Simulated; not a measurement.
# PrZrPd: from a guess to a relaxed structure, part 2 of 3

Where does this trial cell of PrZrPd go when cell and atoms are let free?

DFT PBE, scalar-relativistic, plane waves, PAW; 4f electrons in the core of a trivalent norm-conserving potential.

## (3) Coarse relaxation

File input.yaml:

```yaml
crystal:
  lattice:
    - [4.1342525, 0.0, 0.0]
    - [-2.06712625, 3.58036769, 0.0]
    - [0.0, 0.0, 4.64795527]
  atoms:
    - { symbol: Pr, position: [0.66666667, 0.33333333, 0.0] }
    - { symbol: Zr, position: [0.33333333, 0.66666667, 0.5] }
    - { symbol: Pd, position: [0.0, 0.0, 0.5] }
basis:
  ecutwfc: 660
kpoints:
  mp_grid: { grid: [6, 6, 4] }
hamiltonian:
  xc: pbe
  pseudopotentials:
    kind: paw
    paw: { Pr: "pseudopotentials/pbe/nc/lanthanide_3plus/Pr.nc.paw" }
scf:
  occupations: { method: gaussian, width: 0.1 }
  lower_state_search: "off"
output:
  forces: true
  stress: true
  eigenvalues: true
relax:
  adjacent_minimum: "off"
  f_tol: 0.04
  max_steps: 70
  cell: { stress_tol: 0.4 }
```

Command:

```sh
dft run input.yaml --threads 1 --pin off --max-ram 2560MiB --backend cpu --events-out ev --progress --plain --runs-dir out
```

The program printed:

```text
Warning: RAYON_NUM_THREADS=1 ignored (pool sized by the plan → 1); use --threads N
Pr: read from a norm-conserving record beside PAW files; such a site has no one-centre terms, and under a hybrid no exact exchange with its core (scaled_semilocal), whatever hamiltonian.pseudopotentials.frozen_core_exchange says
Engine: dft, x86_64-unknown-linux-gnu
Pseudopotentials: kind: paw
Pseudopotential: Pr, nc, valence charge 11, recommended cutoff 653.07327 eV (normal), <dir>
Pseudopotential: Zr, paw, valence charge 12, recommended cutoff 420 eV (normal), Zr.paw
Pseudopotential: Pd, paw, valence charge 18, recommended cutoff 420 eV (normal), Pd.paw
Functional definition: PBE
  parameter kappa = 0.804
  parameter beta = 0.06672455060314922
  exchange = pbe_x(kappa = kappa, mu = beta*pi^2/3)
  correlation = pbe_c(beta = beta)
Crystal: 3 atoms, lattice volume = 68.800 Å³
Basis set: ecut = 660 eV, 2617 PW (Γ), exchange–correlation on 72×72×80 points (8 copies of the dense FFT grid, shifted against one another)
Bands: 25, of which v1, the nominal top of the filled ones, is band 21 counted from 1 (20 counted from 0)
Symmetry: 12 space group operations
Space group: P-6m2 (ITA 187), of the structure as read, at distance tolerance 4.1e-5 Å
k-points: 21 of 144 (time reversal used)
Non-local potential: Pr, projectors of the file, l = 0: 2, l = 1: 2, l = 2: 2, l = 3: 1
Non-local potential: Zr, projectors of the file, l = 0: 3, l = 1: 2, l = 2: 2, l = 3: 2
Non-local potential: Pd, projectors of the file, l = 0: 2, l = 1: 2, l = 2: 2, l = 3: 1
PAW form: soft (Blöchl's): semilocal exchange-correlation on the pseudo side does not see the compensation charge
PAW one-centre angular grid: Zr, 590 points (default); XC on 64 Gauss nodes
PAW one-centre angular grid: Pd, 590 points (default); XC on 64 Gauss nodes
Initial density: superposition of atomic densities (chi_scale 0.1, normalization cell, long waves kept (reshape's long-wave potential 0.00 eV rms))
Initial wavefunctions: pseudopotential atomic-orbital guess
Functional: x = pbe(κ = 0.804, μ = 0.2195149727645171), c = pbe(β = 0.06672455060314922)
SCF iter   1: F=—  HF=-12181.569165 eV  |F-HF|=—  |Δ(HF+E_count)|=         —  Δρ=4.32e-1  dr2=2.40e2  ethr=3.10e-3  ⟨swp⟩=4.3  Hψ=1844  notcnv=0
preconditioner: auto → Kerker (q_TF=auto, 2.503 Å⁻¹)  [metal: Δε(μ)=0.045 eV  Ē_g=8.581 eV  σ=0.100 eV  W_gap=0.24  n_scr=20 (ndim 8)  ℏωp=21.5 eV  f_vac=0.000  D(μ)=3.39/eV (n_scr^D=22)]
SCF iter   2: F=—  HF=-12160.691609 eV  |F-HF|=—  |Δ(HF+E_count)|=    2.09e1  Δρ=9.63e-2  dr2=1.20e1  ethr=3.10e-3  ⟨swp⟩=4.0  Hψ=1543  notcnv=0  defer=3
SCF iter   3: F=—  HF=-12159.425912 eV  |F-HF|=—  |Δ(HF+E_count)|=    1.27e0  Δρ=3.27e-2  dr2=1.47e0  ethr=3.10e-3  ⟨swp⟩=2.3  Hψ=965  notcnv=0  defer=2
SCF iter   4: F=—  HF=-12159.182508 eV  |F-HF|=—  |Δ(HF+E_count)|=   2.43e-1  Δρ=5.03e-3  dr2=2.90e-2  ethr=3.10e-3  ⟨swp⟩=2.1  Hψ=792  notcnv=0  defer=4
SCF iter   5: F=—  HF=-12159.180126 eV  |F-HF|=—  |Δ(HF+E_count)|=   2.38e-3  Δρ=2.41e-3  dr2=9.61e-3  ethr=7.08e-5  ⟨swp⟩=1.5  Hψ=655  notcnv=0  defer=4
SCF iter   6: F=—  HF=-12159.178298 eV  |F-HF|=—  |Δ(HF+E_count)|=   1.83e-3  Δρ=6.68e-4  dr2=7.70e-4  ethr=2.34e-5  ⟨swp⟩=2.0  Hψ=605  notcnv=0  defer=4
SCF iter   7: F=—  HF=-12159.178181 eV  |F-HF|=—  |Δ(HF+E_count)|=   1.17e-4  Δρ=1.59e-4  dr2=3.35e-5  ethr=1.88e-6  ⟨swp⟩=2.0  Hψ=656  notcnv=0  defer=4
SCF iter   8: F=—  HF=-12159.178175 eV  |F-HF|=—  |Δ(HF+E_count)|=   6.02e-6  Δρ=2.97e-5  dr2=9.01e-7  ethr=8.18e-8  ⟨swp⟩=2.1  Hψ=744  notcnv=0  defer=4
SCF iter   9: F=—  HF=-12159.178175 eV  |F-HF|=—  |Δ(HF+E_count)|=   1.77e-8  Δρ=1.09e-5  dr2=1.81e-7  ethr=2.44e-10  ⟨swp⟩=8.2  Hψ=2669  notcnv=0
SCF iter  10: F=-12159.178175 eV  HF=-12159.178175 eV  |F-HF|=3.81e-9  |Δ(HF+E_count)|=   3.02e-8  Δρ=2.05e-6  dr2=5.14e-9  ethr=2.44e-10  ⟨swp⟩=4.0  Hψ=1785  notcnv=0
SCF 1 converged in 10 iterations: F = -12159.178175 eV  dr2 = 5.14e-9
relax step   1: F+E_penalty+E_count = -12159.17817498 eV  Δ(F+E_penalty+E_count) = +0.000e0 eV  max|allowed force component| = 1.010e-16 eV/Å  Δτ_max = 0.0000 Å  P = +19.387 GPa  Ω = 68.800 Å³  (10 SCF iters, dr2 threshold 1.00e-7 eV, accepted)
Crystal: 3 atoms, lattice volume = 76.751 Å³
Basis set: ecut = 660 eV, 2953 PW (Γ), exchange–correlation on 72×72×80 points (8 copies of the dense FFT grid, shifted against one another)
Initial density: handed on by an earlier stage of this run
Initial wavefunctions: those handed on with the density
iter 1 solved again at ethr=2.45e-3 eV; its pass at ethr=3.10e-3 eV (dr2=1.00e0 eV) is discarded
SCF iter   1: F=—  HF=-12160.062134 eV  |F-HF|=—  |Δ(HF+E_count)|=         —  Δρ=2.47e-2  dr2=1.01e0  ethr=2.45e-3  ⟨swp⟩=1.0  Hψ=3272  notcnv=0
preconditioner: auto → Kerker (q_TF=auto, 2.458 Å⁻¹)  [metal: Δε(μ)=0.037 eV  Ē_g=8.635 eV  σ=0.100 eV  W_gap=0.20  n_scr=20 (ndim 8)  ℏωp=20.3 eV  f_vac=0.000  D(μ)=4.73/eV (n_scr^D=52)]
SCF iter   2: F=—  HF=-12159.898704 eV  |F-HF|=—  |Δ(HF+E_count)|=   1.63e-1  Δρ=1.16e-2  dr2=6.84e-2  ethr=2.45e-3  ⟨swp⟩=2.1  Hψ=798  notcnv=0
SCF iter   3: F=—  HF=-12159.886143 eV  |F-HF|=—  |Δ(HF+E_count)|=   1.26e-2  Δρ=4.64e-3  dr2=2.77e-2  ethr=1.67e-4  ⟨swp⟩=2.0  Hψ=930  notcnv=0  defer=1
SCF iter   4: F=—  HF=-12159.879722 eV  |F-HF|=—  |Δ(HF+E_count)|=   6.42e-3  Δρ=1.86e-3  dr2=3.17e-3  ethr=6.76e-5  ⟨swp⟩=2.1  Hψ=620  notcnv=0  defer=1
SCF iter   5: F=—  HF=-12159.878785 eV  |F-HF|=—  |Δ(HF+E_count)|=   9.37e-4  Δρ=3.28e-4  dr2=1.90e-4  ethr=7.74e-6  ⟨swp⟩=2.2  Hψ=910  notcnv=0  defer=1
SCF iter   6: F=—  HF=-12159.878732 eV  |F-HF|=—  |Δ(HF+E_count)|=   5.31e-5  Δρ=5.54e-5  dr2=6.45e-6  ethr=4.64e-7  ⟨swp⟩=2.4  Hψ=776  notcnv=0  defer=1
SCF iter   7: F=-12159.878731 eV  HF=-12159.878731 eV  |F-HF|=9.12e-8  |Δ(HF+E_count)|=   1.51e-6  Δρ=1.56e-5  dr2=2.66e-7  ethr=7.32e-10  ⟨swp⟩=6.0  Hψ=2607  notcnv=0
SCF 2 converged in 7 iterations: F = -12159.878731 eV  dr2 = 2.66e-7
relax step   2: F+E_penalty+E_count = -12159.87873055 eV  Δ(F+E_penalty+E_count) = -7.006e-1 eV  max|allowed force component| = 1.049e-16 eV/Å  Δτ_max = 0.0000 Å  P = +4.990 GPa  Ω = 76.751 Å³  energy of the carried Pulay correction = -3.328e-4 eV  (7 SCF iters, dr2 threshold 3.00e-7 eV, accepted)
Crystal: 3 atoms, lattice volume = 78.951 Å³
Basis set: ecut = 660 eV, 3043 PW (Γ), exchange–correlation on 72×72×80 points (8 copies of the dense FFT grid, shifted against one another)
iter 1 solved again at ethr=1.97e-4 eV; its pass at ethr=3.10e-3 eV (dr2=8.09e-2 eV) is discarded
SCF iter   1: F=—  HF=-12160.015374 eV  |F-HF|=—  |Δ(HF+E_count)|=         —  Δρ=7.36e-3  dr2=8.14e-2  ethr=1.97e-4  ⟨swp⟩=1.0  Hψ=3100  notcnv=0
preconditioner: auto → Kerker (q_TF=auto, 2.446 Å⁻¹)  [metal: Δε(μ)=0.071 eV  Ē_g=8.304 eV  σ=0.100 eV  W_gap=0.35  n_scr=20 (ndim 8)  ℏωp=20.0 eV  f_vac=0.000  D(μ)=3.73/eV (n_scr^D=28)]
SCF iter   2: F=—  HF=-12160.003855 eV  |F-HF|=—  |Δ(HF+E_count)|=   1.15e-2  Δρ=3.78e-3  dr2=7.58e-3  ethr=1.97e-4  ⟨swp⟩=2.0  Hψ=760  notcnv=0
SCF iter   3: F=—  HF=-12160.002761 eV  |F-HF|=—  |Δ(HF+E_count)|=   1.09e-3  Δρ=1.42e-3  dr2=1.63e-3  ethr=1.85e-5  ⟨swp⟩=2.0  Hψ=651  notcnv=0
SCF iter   4: F=—  HF=-12160.002458 eV  |F-HF|=—  |Δ(HF+E_count)|=   3.03e-4  Δρ=2.77e-4  dr2=5.66e-5  ethr=3.99e-6  ⟨swp⟩=2.0  Hψ=700  notcnv=0
SCF iter   5: F=—  HF=-12160.002451 eV  |F-HF|=—  |Δ(HF+E_count)|=   6.40e-6  Δρ=5.46e-5  dr2=3.07e-6  ethr=1.38e-7  ⟨swp⟩=2.0  Hψ=958  notcnv=0
SCF iter   6: F=—  HF=-12160.002452 eV  |F-HF|=—  |Δ(HF+E_count)|=   4.50e-7  Δρ=1.46e-5  dr2=3.17e-7  ethr=7.32e-10  ⟨swp⟩=6.9  Hψ=2406  notcnv=0
SCF iter   7: F=-12160.002452 eV  HF=-12160.002452 eV  |F-HF|=7.82e-9  |Δ(HF+E_count)|=   3.22e-9  Δρ=4.12e-6  dr2=2.44e-8  ethr=7.32e-10  ⟨swp⟩=4.0  Hψ=1727  notcnv=0
SCF 3 converged in 7 iterations: F = -12160.002452 eV  dr2 = 2.44e-8
relax step   3: F+E_penalty+E_count = -12160.00245181 eV  Δ(F+E_penalty+E_count) = -1.237e-1 eV  max|allowed force component| = 1.573e-16 eV/Å  Δτ_max = 0.0000 Å  P = +0.887 GPa  Ω = 78.951 Å³  energy of the carried Pulay correction = -4.353e-4 eV  (7 SCF iters, dr2 threshold 3.00e-7 eV, accepted)
Crystal: 3 atoms, lattice volume = 78.811 Å³
Basis set: ecut = 660 eV, 3031 PW (Γ), exchange–correlation on 72×72×80 points (8 copies of the dense FFT grid, shifted against one another)
iter 1 solved again at ethr=1.41e-5 eV; its pass at ethr=3.10e-3 eV (dr2=5.80e-3 eV) is discarded
SCF iter   1: F=—  HF=-12160.034787 eV  |F-HF|=—  |Δ(HF+E_count)|=         —  Δρ=2.49e-3  dr2=5.86e-3  ethr=1.41e-5  ⟨swp⟩=2.8  Hψ=3185  notcnv=0
preconditioner: auto → Kerker (q_TF=auto, 2.447 Å⁻¹)  [metal: Δε(μ)=0.054 eV  Ē_g=8.169 eV  σ=0.100 eV  W_gap=0.30  n_scr=20 (ndim 8)  ℏωp=20.1 eV  f_vac=0.000  D(μ)=3.05/eV (n_scr^D=20)]
SCF iter   2: F=—  HF=-12160.033806 eV  |F-HF|=—  |Δ(HF+E_count)|=   9.81e-4  Δρ=1.42e-3  dr2=1.80e-3  ethr=1.41e-5  ⟨swp⟩=1.7  Hψ=546  notcnv=0
SCF iter   3: F=—  HF=-12160.033383 eV  |F-HF|=—  |Δ(HF+E_count)|=   4.23e-4  Δρ=4.10e-4  dr2=2.34e-4  ethr=4.40e-6  ⟨swp⟩=2.0  Hψ=721  notcnv=0
SCF iter   4: F=—  HF=-12160.033353 eV  |F-HF|=—  |Δ(HF+E_count)|=   3.01e-5  Δρ=2.72e-4  dr2=6.65e-5  ethr=5.70e-7  ⟨swp⟩=2.0  Hψ=849  notcnv=0
SCF iter   5: F=—  HF=-12160.033344 eV  |F-HF|=—  |Δ(HF+E_count)|=   8.97e-6  Δρ=7.15e-5  dr2=3.14e-6  ethr=1.62e-7  ⟨swp⟩=2.0  Hψ=660  notcnv=0
SCF iter   6: F=-12160.033344 eV  HF=-12160.033344 eV  |F-HF|=1.12e-7  |Δ(HF+E_count)|=   2.43e-7  Δρ=1.67e-5  dr2=2.88e-7  ethr=7.32e-10  ⟨swp⟩=3.2  Hψ=2198  notcnv=0
SCF 4 converged in 6 iterations: F = -12160.033344 eV  dr2 = 2.88e-7
relax step   4: F+E_penalty+E_count = -12160.03334433 eV  Δ(F+E_penalty+E_count) = -3.089e-2 eV  max|allowed force component| = 1.465e-17 eV/Å  Δτ_max = 0.0000 Å  P = -0.372 GPa  Ω = 78.811 Å³  energy of the carried Pulay correction = -4.497e-4 eV  (6 SCF iters, dr2 threshold 3.00e-7 eV, accepted)
Crystal: 3 atoms, lattice volume = 78.059 Å³
Basis set: ecut = 660 eV, 3007 PW (Γ), exchange–correlation on 72×72×80 points (8 copies of the dense FFT grid, shifted against one another)
iter 1 solved again at ethr=2.83e-5 eV; its pass at ethr=3.10e-3 eV (dr2=1.16e-2 eV) is discarded
SCF iter   1: F=—  HF=-12160.038122 eV  |F-HF|=—  |Δ(HF+E_count)|=         —  Δρ=2.52e-3  dr2=1.08e-2  ethr=2.83e-5  ⟨swp⟩=2.0  Hψ=2844  notcnv=0
preconditioner: auto → Kerker (q_TF=auto, 2.451 Å⁻¹)  [metal: Δε(μ)=0.057 eV  Ē_g=8.152 eV  σ=0.100 eV  W_gap=0.31  n_scr=20 (ndim 8)  ℏωp=20.2 eV  f_vac=0.000  D(μ)=2.83/eV (n_scr^D=20)]
SCF iter   2: F=—  HF=-12160.036614 eV  |F-HF|=—  |Δ(HF+E_count)|=   1.51e-3  Δρ=1.40e-3  dr2=1.30e-3  ethr=2.65e-5  ⟨swp⟩=2.0  Hψ=669  notcnv=0
SCF iter   3: F=—  HF=-12160.036387 eV  |F-HF|=—  |Δ(HF+E_count)|=   2.27e-4  Δρ=5.29e-4  dr2=4.46e-4  ethr=3.18e-6  ⟨swp⟩=2.0  Hψ=699  notcnv=0
SCF iter   4: F=—  HF=-12160.036272 eV  |F-HF|=—  |Δ(HF+E_count)|=   1.15e-4  Δρ=1.74e-4  dr2=4.63e-5  ethr=1.09e-6  ⟨swp⟩=2.0  Hψ=639  notcnv=0
SCF iter   5: F=—  HF=-12160.036262 eV  |F-HF|=—  |Δ(HF+E_count)|=   9.45e-6  Δρ=3.28e-5  dr2=2.21e-6  ethr=1.13e-7  ⟨swp⟩=2.0  Hψ=803  notcnv=0
SCF iter   6: F=-12160.036262 eV  HF=-12160.036262 eV  |F-HF|=1.05e-8  |Δ(HF+E_count)|=   4.84e-7  Δρ=6.01e-6  dr2=4.78e-8  ethr=7.32e-10  ⟨swp⟩=5.3  Hψ=2266  notcnv=0
SCF 5 converged in 6 iterations: F = -12160.036262 eV  dr2 = 4.78e-8
relax step   5: F+E_penalty+E_count = -12160.03626184 eV  Δ(F+E_penalty+E_count) = -2.918e-3 eV  max|allowed force component| = 9.252e-17 eV/Å  Δτ_max = 0.0000 Å  P = +0.004 GPa  Ω = 78.059 Å³  energy of the carried Pulay correction = -4.269e-4 eV  (6 SCF iters, dr2 threshold 3.00e-7 eV, accepted)
Basis set: ecut = 660 eV, 3007 PW (Γ), exchange–correlation on 80×80×80 points (8 copies of the dense FFT grid, shifted against one another)
Initial wavefunctions: pseudopotential atomic-orbital guess (no wavefunctions were taken with the density)
iter 1 solved again at ethr=1.27e-7 eV; its pass at ethr=3.10e-3 eV (dr2=5.20e-5 eV) is discarded
SCF iter   1: F=—  HF=-12160.037339 eV  |F-HF|=—  |Δ(HF+E_count)|=         —  Δρ=1.27e-4  dr2=8.99e-7  ethr=1.27e-7  ⟨swp⟩=3.0  Hψ=3494  notcnv=0
preconditioner: auto → Kerker (q_TF=auto, 2.451 Å⁻¹)  [metal: Δε(μ)=0.062 eV  Ē_g=8.171 eV  σ=0.100 eV  W_gap=0.34  n_scr=20 (ndim 8)  ℏωp=20.2 eV  f_vac=0.000  D(μ)=2.86/eV (n_scr^D=20)]
SCF iter   2: F=—  HF=-12160.037354 eV  |F-HF|=—  |Δ(HF+E_count)|=   1.45e-5  Δρ=6.71e-5  dr2=2.68e-7  ethr=2.19e-9  ⟨swp⟩=2.1  Hψ=845  notcnv=0
SCF iter   3: F=—  HF=-12160.037359 eV  |F-HF|=—  |Δ(HF+E_count)|=   5.10e-6  Δρ=4.20e-6  dr2=1.63e-8  ethr=6.54e-10  ⟨swp⟩=2.0  Hψ=850  notcnv=0
SCF iter   4: F=—  HF=-12160.037359 eV  |F-HF|=—  |Δ(HF+E_count)|=   1.11e-9  Δρ=1.91e-6  dr2=3.97e-9  ethr=3.97e-11  ⟨swp⟩=2.0  Hψ=716  notcnv=0
SCF iter   5: F=-12160.037359 eV  HF=-12160.037359 eV  |F-HF|=5.20e-10  |Δ(HF+E_count)|=   1.33e-9  Δρ=1.02e-6  dr2=9.99e-10  ethr=4.68e-12  ⟨swp⟩=4.3  Hψ=1880  notcnv=0
SCF 6 converged in 5 iterations: F = -12160.037359 eV  dr2 = 9.99e-10
relax step   6: F+E_penalty+E_count = -12160.03735886 eV  Δ(F+E_penalty+E_count) = -1.097e-3 eV  max|allowed force component| = 1.126e-16 eV/Å  Δτ_max = 0.0000 Å  P = +0.034 GPa  Ω = 78.059 Å³  stress off target by 1.66e-1 GPa  SCF on the basis re-selected at this cell (its energy is not comparable with the rows above)  (5 SCF iters)
basis re-selected at this cell: Δ(F+E_penalty+E_count) = -1.097e-3 eV, ΔP = +0.030 GPa vs the last step (what re-selecting the basis moved, of the pressure what is left beyond the Pulay correction that the steps carried, after the strain that the cell walked since its last selection, with what the two solves' SCF thresholds leave and, on support functions, any second-order correction that the steps lacked; it is no measure of the basis error at this ecutwfc). The dense FFT grid was sized anew with the basis: this SCF ran on 40×40×40 points, the steps before it on 36×36×40, so part of this shift can come from that change (see relax.cell in the input reference). This SCF's stress stands 1.66e-1 GPa from its target on what of the cell is left free (relax.cell.stress_tol is 4.00e-1 GPa) and its largest allowed force component is 1.13e-16 eV/Å (relax.f_tol is 4.00e-2 eV/Å): within both
SCF converged after 5 iterations
Free energy (F): -12160.037359 eV
Harris-Foulkes:  -12160.037359 eV  (|F-HF|=5.20e-10)
Internal energy: -12160.023056 eV  (E = F + TS)
E sigma→0 (E₀):  -12160.030207 eV
Entropy (-TS):   -0.014303 eV (-4.768 meV/atom)
Fermi energy:    12.586339 eV
--- Per-component energies (eV) ---
  E_band       = -439.725272
  E_kinetic    = 1080.696852
  E_local      = -4013.728058  (includes V_loc(G=0)·N_el)
  E_nonlocal   = 358.107350
  E_hartree    = 1561.263313
  E_xc         = -563.617902
  E_vxc        = -576.837052  (∫ρ·V_xc dr)
  E_paw        = -6704.156666  (= ΣΔE_a)
  E_vpaw       = -410.492603  (= ΣTr[D̂ρ^β])
  E_aug_tail   = 0.000024  (compensation charges beyond the density's cutoff)
  E_ewald      = -3878.587968
  E_smearing   = -0.014303  (= −TS)
  E_closure    = 0.000000  (closes the sum)
  Σ components = -12160.037359   (vs F -12160.037359, Δ=0.00e0)
--- Forces (eV/Å), atoms counted from 1 ---
  atom   1  Pr     0.00000000     0.00000000    -0.00000000
  atom   2  Zr     0.00000000     0.00000000     0.00000000
  atom   3  Pd     0.00000000     0.00000000    -0.00000000
  max |Σ_I F_I| component: 4.12e-16 eV/Å
--- Stress (GPa, compression-positive) ---
        0.134197      -0.000000      -0.000000
       -0.000000       0.134197      -0.000000
       -0.000000      -0.000000      -0.166480
  P = ⅓ Tr σ = 0.0340 GPa (0.340 kbar)
--- Band table (eV; the first three rows and the last of 21) ---
  k-point 0: bands = ["-72.2368", "-38.0449", "-38.0449", "-37.7867", "-36.2859", "-23.4956", "-14.3713", "-14.3713", "-14.3423", "-5.3985", "-5.3985", "-5.3623", "7.5510", "8.9592", "9.4301", "9.4301", "9.4635", "9.4635", "12.1098", "12.4677", "12.4677", "13.3399", "13.3399", "14.3716", "14.3716"]
  k-point 1: bands = ["-72.2368", "-38.0449", "-38.0449", "-37.7869", "-36.2856", "-23.4940", "-14.3697", "-14.3697", "-14.3463", "-5.4436", "-5.3969", "-5.3969", "8.1022", "9.2724", "9.2724", "9.3146", "9.3978", "9.3978", "12.0345", "12.0345", "12.1520", "13.5191", "13.5191", "15.0426", "15.1186"]
  k-point 2: bands = ["-72.2368", "-38.0448", "-38.0448", "-37.7871", "-36.2852", "-23.4925", "-14.3682", "-14.3682", "-14.3503", "-5.5227", "-5.3954", "-5.3954", "8.6532", "9.1710", "9.1710", "9.2715", "9.2715", "10.7006", "10.7226", "11.9659", "11.9659", "13.1632", "13.1632", "14.9589", "16.3070"]
  k-point 20: bands = ["-72.2368", "-38.0662", "-38.0456", "-37.7870", "-36.2585", "-23.4838", "-14.3902", "-14.3706", "-14.3613", "-5.4897", "-5.4710", "-5.4679", "8.4647", "8.9540", "9.0993", "9.5817", "9.6934", "10.8527", "11.5484", "12.1643", "13.4547", "13.9079", "13.9150", "14.4226", "14.5347"]
--- Relaxed structure (5 steps of the walk, 5 accepted, 1 SCFs on fresh bases) ---
  F+E_penalty+E_count = -12160.03735886 eV   max|allowed force component| = 1.126e-16 eV/Å   (the final SCF, on the basis selected at the relaxed cell)
  cell:  # Å, volume = 78.0585 Å³
    - [4.517878374644798, -1.554528235228284e-33, -3.2794057563636265e-18]
    - [-2.258939187322399, 3.912597443650746, 1.6397028781818132e-18]
    - [-3.686889291150483e-18, 0.0, 4.415913126959789]
  atoms:
    - { symbol: Pr, position: [0.6666666666666665, 0.33333333333333326, 0.0] }
    - { symbol: Zr, position: [0.33333333333333326, 0.6666666666666665, 0.49999999999999994] }
    - { symbol: Pd, position: [-2.8888949165808538e-34, -5.760162532147008e-34, 0.49999999999999994] }
```

Run time: 84 s. Hardware: 1 thread of Intel Xeon at 2.50GHz (Skylake/Cascade Lake), shared host; peak memory 0.41 GiB.

Relaxation path:

```csv
step,E - E(step 1) (eV/cell),largest force component (eV/Å),pressure (GPa),volume (Å³)
1,0.0000,0.0000,19.39,68.80
2,-0.7006,0.0000,4.99,76.75
3,-0.8243,0.0000,0.89,78.95
4,-0.8552,0.0000,-0.37,78.81
5,-0.8581,0.0000,0.00,78.06
6,-0.8592,0.0000,0.03,78.06
```

Step 1 is the start. Step 6 repeats the geometry before it on a plane-wave basis chosen anew for that cell, so its energy need not be comparable with the rows above.

|  | before | after | change |
| --- | --- | --- | --- |
| a (Å) | 4.134 | 4.518 | +9.3 % |
| b (Å) | 4.134 | 4.518 | +9.3 % |
| c (Å) | 4.648 | 4.416 | -5.0 % |
| volume (Å³/atom) | 22.93 | 26.02 | +13.5 % |
| shortest distance (Å) | 2.387 | 2.608 | +9.3 % |
| space group (0.01 Å) | P-6m2 | P-6m2 | same |

The run keeps the 12 symmetry operations of the start, so it could not have lowered the symmetry.

## (4) Spin check on a coarse mesh

File input.yaml:

```yaml
crystal:
  lattice:
    - [4.5178783746, 0.0, 0.0]
    - [-2.2589391873, 3.9125974437, 0.0]
    - [0.0, 0.0, 4.415913127]
  atoms:
    - { symbol: Pr, position: [0.6666666667, 0.3333333333, 0.0] }
    - { symbol: Zr, position: [0.3333333333, 0.6666666667, 0.5], spin: 1.0 }
    - { symbol: Pd, position: [0.0, 0.0, 0.5], spin: 1.0 }
basis:
  ecutwfc: 660
kpoints:
  mp_grid: { grid: [6, 6, 4] }
hamiltonian:
  xc: pbe
  pseudopotentials:
    kind: paw
    paw: { Pr: "pseudopotentials/pbe/nc/lanthanide_3plus/Pr.nc.paw" }
scf:
  occupations: { method: gaussian, width: 0.1 }
  lower_state_search: "off"
output:
  forces: true
  stress: true
  eigenvalues: true
  populations: true
magnetization:
  spin_polarized: true
```

Command:

```sh
dft run input.yaml --threads 1 --pin off --max-ram 2560MiB --backend cpu --events-out ev --progress --plain --runs-dir out
```

The program printed (excerpt; [...] marks lines left out):

```text
[...]
SCF converged after 14 iterations
Magnetization: 0.0000 μB (20.5000 up, 20.5000 down)
Absolute magnetization: 0.0000 μB (∫|ρ↑−ρ↓|, with the PAW one-centre terms)
Spin contamination: 0.0000 ħ² per cell (⟨S²⟩ above its minimum at these occupations)
Per-site moments (μB) at R_I (Å): [(7.151188505393963e-7, 1.4096890331313792), (3.6010300864821345e-6, 1.0759642970053929), (-6.189417595745929e-7, 1.0759642970053929)]
[...]
        0.134171       0.000000       0.000000
        0.000000       0.134171      -0.000000
        0.000000      -0.000000      -0.166468
  P = ⅓ Tr σ = 0.0340 GPa (0.340 kbar)
--- Band table (eV; the first three rows and the last of 42) ---
[... band rows left out ...]
[...]
--- Löwdin populations: 3 sites ---
  site symbol       q [e]    m [muB]
     0     Pr     11.3503     0.0000
     1     Zr     12.1550     0.0000
     2     Pd     17.1388    -0.0000
  spilling = 0.008680 (of n_electrons = 41.000000)
```

It took 48 s on 1 thread of Intel Xeon at 2.50GHz (Skylake/Cascade Lake), shared host; peak memory 0.46 GiB.

Per atom:

| atom | Löwdin electrons |
| --- | --- |
| Pr1 | 11.35 |
| Zr2 | 12.15 |
| Pd3 | 17.14 |

The Löwdin counts miss 0.36 of the 41 electrons, which the atomic orbitals do not span, so they are no charges.

The same cell is solved with trial moments on Pd and Zr. The largest site moment that stays is 0.00 μB and the cell's total 0.00 μB. The workflow keeps spin only above 0.25 μB on a site, so the next run goes without spin.

(Continued in part 3 of 3.)
